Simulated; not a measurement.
**Ti: response to strain**

Ti is deformed so: equal xx and yy strain of +1 %. What stress and forces result, by LAPW, PAW and all-electron datasets made for the crystal?

Method: DFT PBEsol, scalar-relativistic.

## 1. Starting point

The structure is cubic, space group Im-3m (No. 229). The conventional cell has a = 3.282 Å, b = 3.282 Å, c = 3.282 Å, α = 90.00°, β = 90.00°, γ = 90.00°. Around Ti (site symmetry m-3m) lie 8 Ti at 2.84 Å.

Structure file:

```cif
data_structure
_symmetry_space_group_name_H-M 'P 1'
_symmetry_Int_Tables_number 1
_cell_length_a 2.8423
_cell_length_b 2.8423
_cell_length_c 2.8423
_cell_angle_alpha 109.471
_cell_angle_beta 109.471
_cell_angle_gamma 109.471
_cell_volume 17.68
loop_
_atom_site_label
_atom_site_type_symbol
_atom_site_fract_x
_atom_site_fract_y
_atom_site_fract_z
_atom_site_occupancy
Ti1 Ti 0.00000 0.00000 0.00000 1
```

## 2. After the deformation

Space group Im-3m before, I4/mmm after.

## 3. LAPW, all electrons

input.yaml

```yaml
crystal:
  lattice:
    - [-1.65741, 1.65741, 1.641]
    - [1.65741, -1.65741, 1.641]
    - [1.65741, 1.65741, -1.641]
  atoms:
    - { symbol: Ti, position: [0.0, 0.0, 0.0] }
kpoints:
  mp_grid: { grid: [17, 17, 17] }
  band_path:
    path:
      - [0.0, 0.0, 0.0]
      - [0.0, 0.0, 0.5]
      - [-0.5, 0.5, 0.5]
      - [0.0, 0.0, 0.0]
      - [0.4950740124, 0.4950740124, -0.4950740124]
      - [-0.4950740124, 0.5049259876, 0.4950740124]
      - [-0.5, 0.5, 0.5]
      - [0.0, 0.0, 0.5]
      - [0.25, 0.25, 0.25]
    npoints: 5
scf:
  occupations: { method: fermi_dirac, width: 0.08 }
hamiltonian:
  xc: pbesol
  pseudopotentials: { kind: all_electron, lapw: { basis_error: 0.001 } }
output:
  forces: true
  stress: true
  eigenvalues: true
```

Run with:

```bash
$ dft run input.yaml --threads 1 --pin off --max-ram 3072MiB --backend cpu --events-out ev --progress --plain --runs-dir out
```

Log, shortened:

```text
LAPW: plane waves up to 7.667 Å⁻¹, error target 1.0e-3 eV per atom; small_component_spin mean_spin; Ti in spheres of 1.431 Å, 12 of its electrons in bands, Dirac shells []
[...]
Pseudopotentials: kind: all_electron
Pseudopotential: Ti, LAPW, valence charge 12, Koelling and Harmon's equation, gaussian nucleus
Functional definition: PBEsol
[...]
Crystal: 1 atoms, lattice volume = 18.031 Å³
Basis set: ecut = 223.95179495961537 eV, 141 PW (Γ), exchange–correlation at level 2
Bands: 10, of which v1, the nominal top of the filled ones, is band 6 counted from 1 (5 counted from 0)
Symmetry: 16 space group operations
Space group: I4/mmm (ITA 139), of the structure as read, at distance tolerance 2.6e-5 Å
k-points: 405 of 4913
[...]
SCF iter   1: F=—  HF=-23207.635040 eV  |F-HF|=—  |Δ(HF+E_count)|=         —  Δρ=2.34e-2  dr2=7.67e-2  ethr=6.34e-4  ⟨swp⟩=2.8  Hψ=29782  notcnv=0
[...]
SCF iter   6: F=-23207.451380 eV  HF=-23207.451380 eV  |F-HF|=9.03e-9  |Δ(HF+E_count)|=   4.24e-7  Δρ=2.25e-6  dr2=4.90e-10  ethr=3.88e-10  ⟨swp⟩=2.9  Hψ=12760  notcnv=0
[...]
NSCF: frozen V_eff on 41 k-points
SCF converged after 6 iterations
Free energy (F): -23207.451380 eV
[...]
E sigma→0 (E₀):  -23207.425518 eV
Entropy (-TS):   -0.051724 eV (-51.724 meV/atom)
Fermi energy:    12.825776 eV
[...]
--- Forces (eV/Å), atoms counted from 1 ---
  atom   1  Ti     0.00000000     0.00000000    -0.00000000
[...]
--- Stress (GPa, compression-positive) ---
       -8.142810      -0.000000       0.000000
       -0.000000      -8.142810       0.000000
        0.000000       0.000000      -8.400287
  P = ⅓ Tr σ = -8.2286 GPa (-82.286 kbar)
--- Band table (eV; the first three rows and the last of 405) ---
  k-point 0: bands = ["-43.5070", "-19.5139", "-19.5131", "-19.5131", "6.9680", "13.7357", "13.8036", "13.8036", "15.4368", "15.5161"]
[...]
```

It took 17 s on 1 thread of Arm Neoverse V1, shared host; peak memory 0.4 GiB.

This run gives: pressure -8.23 GPa; no gap.

## 4. Frozen-core PAW

input.yaml

```yaml
crystal:
  lattice:
    - [-1.65741, 1.65741, 1.641]
    - [1.65741, -1.65741, 1.641]
    - [1.65741, 1.65741, -1.641]
  atoms:
    - { symbol: Ti, position: [0.0, 0.0, 0.0] }
kpoints:
  mp_grid: { grid: [17, 17, 17] }
scf:
  occupations: { method: fermi_dirac, width: 0.08 }
hamiltonian:
  xc: pbesol
  pseudopotentials: { kind: paw }
output:
  forces: true
  stress: true
  eigenvalues: true
  efg: { contact_densities: true }
```

Run with:

```bash
$ dft run input.yaml --threads 1 --pin off --max-ram 3072MiB --backend cpu --events-out ev --progress --plain --runs-dir out
```

Log, shortened:

```text
[...]
Pseudopotentials: kind: paw
Pseudopotential: Ti, paw, valence charge 12, recommended cutoff 420 eV (normal)
[... 1 set-up line as earlier in the session ...]
[...]
Crystal: 1 atoms, lattice volume = 18.031 Å³
Basis set: ecut = 420 eV, 369 PW (Γ), exchange–correlation on 40×40×40 points (8 copies of the dense FFT grid, shifted against one another)
Bands: 10, of which v1, the nominal top of the filled ones, is band 6 counted from 1 (5 counted from 0)
[... 2 set-up lines as earlier in the session ...]
k-points: 405 of 4913
[...]
SCF iter   1: F=—  HF=-2473.776634 eV  |F-HF|=—  |Δ(HF+E_count)|=         —  Δρ=4.67e-3  dr2=2.25e-3  ethr=1.77e-3  ⟨swp⟩=4.4  Hψ=21610  notcnv=0
[...]
SCF iter   6: F=-2473.775694 eV  HF=-2473.775694 eV  |F-HF|=9.55e-12  |Δ(HF+E_count)|=   1.10e-9  Δρ=7.70e-7  dr2=4.09e-11  ethr=1.26e-10  ⟨swp⟩=1.2  Hψ=12224  notcnv=0
[...]
SCF converged after 6 iterations
Free energy (F): -2473.775694 eV
[...]
E sigma→0 (E₀):  -2473.749827 eV
Entropy (-TS):   -0.051735 eV (-51.735 meV/atom)
Fermi energy:    12.427304 eV
[...]
--- Forces (eV/Å), atoms counted from 1 ---
  atom   1  Ti    -0.00000000     0.00000000     0.00000000
[...]
--- Stress (GPa, compression-positive) ---
       -8.138085       0.000000       0.000000
        0.000000      -8.138085       0.000000
       -0.000000      -0.000000      -8.394348
  P = ⅓ Tr σ = -8.2235 GPa (-82.235 kbar)
--- PAW observables at the nuclei: V_zz in 10²¹ V/m², potentials from the cell's mean, atoms counted from 1 ---
  atom   1  Ti V_zz =    +0.001681   η = 0.0000   by run symmetry: allowed
            electrostatic potential = -2530.296771 V   contact ρ = 56643.925344 e/Å³
--- Band table (eV; the first three rows and the last of 405) ---
  k-point 0: bands = ["-43.9056", "-19.9114", "-19.9105", "-19.9105", "6.5694", "13.3371", "13.4050", "13.4050", "15.0382", "15.1176"]
[...]
```

Wall time 5.1 s (1 thread of Arm Neoverse V1, shared host); peak memory 0.38 GiB.

Read from it: pressure -8.22 GPa; no gap.

## 5. All-electron PAW on datasets made for the crystal

input.yaml: that of step 4 with these lines changed.

```diff
@@ -13,3 +13,3 @@
   xc: pbesol
-  pseudopotentials: { kind: paw }
+  pseudopotentials: { kind: all_electron, datasets: crystal }
 output:
```

Run with:

```bash
$ dft run input.yaml --threads 1 --pin off --max-ram 3072MiB --backend cpu --events-out ev --progress --plain --runs-dir out
```

Log, shortened:

```text
[...]
band count auto-derived: 7 (N_el = 4.0; filled up to band 2; 6 by the electrons, moments and atoms)
[...]
[... 1 set-up line as earlier in the session ...]
Pseudopotential: Ti, paw, valence charge 12, recommended cutoff 260 eV (normal), Koelling and Harmon's equation, gaussian nucleus
[... 1 set-up line as earlier in the session ...]
[...]
Crystal: 1 atoms, lattice volume = 18.031 Å³
Basis set: ecut = 260 eV, 177 PW (Γ), exchange–correlation on 32×32×32 points (8 copies of the dense FFT grid, shifted against one another)
Bands: 7, of which v1, the nominal top of the filled ones, is band 2 counted from 1 (1 counted from 0)
[... 2 set-up lines as earlier in the session ...]
k-points: 405 of 4913
[...]
Fermi energy:    12.825730 eV
[...]
  The terms above E_closure are by the made datasets' own strengths, without shells solved beside the bands.
--- Forces (eV/Å), atoms counted from 1 ---
  atom   1  Ti     0.00000000     0.00000000    -0.00000000
[...]
--- Stress (GPa, compression-positive) ---
       -8.142533       0.000000      -0.000000
        0.000000      -8.142533      -0.000000
       -0.000000      -0.000000      -8.400133
  P = ⅓ Tr σ = -8.2284 GPa (-82.284 kbar)
  It holds what live shells' own plane waves past their cutoff add
--- PAW observables at the nuclei: V_zz in 10²¹ V/m², potentials from the cell's mean, atoms counted from 1 ---
  atom   1  Ti V_zz =    +0.004638   η = 0.0000   by run symmetry: allowed
            electrostatic potential = -2528.872272 V   contact ρ = 56690.831977 e/Å³
--- Band table (eV; the first three rows and the last of 405) ---
  k-point 0: bands = ["6.9680", "13.7356", "13.8035", "13.8035", "15.4367"]
[...]
```

Run time: 12 s. Hardware: 1 thread of Arm Neoverse V1, shared host; peak memory 0.41 GiB.

Result: pressure -8.23 GPa; no gap.

## 6. Side by side

Stress (GPa, compression positive):

| method | xx | yy | zz | yz | xz | xy |
| --- | --- | --- | --- | --- | --- | --- |
| LAPW | -8.14 | -8.14 | -8.40 | 0.00 | 0.00 | 0.00 |
| PAW | -8.14 | -8.14 | -8.39 | 0.00 | 0.00 | 0.00 |
| crystal datasets | -8.14 | -8.14 | -8.40 | 0.00 | 0.00 | 0.00 |

```
          method  pressure (GPa)  Vzz Ti (10²¹ V/m²)  SCF cycles, all passes
            LAPW           -8.23                   –                       6
             PAW           -8.22                0.00                       6
crystal datasets           -8.23                0.00                       7
```

## 7. Results

```
                                 quantity                                              value
                                 pressure  LAPW -8.23, PAW -8.22, crystal datasets -8.23 GPa
largest shear or deviatoric stress (LAPW)                                           0.17 GPa
```

**Reading.** The largest part of the stress beyond the pressure is 0.17 GPa in size, in the zz component. No run of the undeformed cell stands beside it, so the pressure holds what the given cell had before the change. PAW: stress within 0.01 GPa of LAPW. Crystal datasets: stress within 0.01 GPa of LAPW.
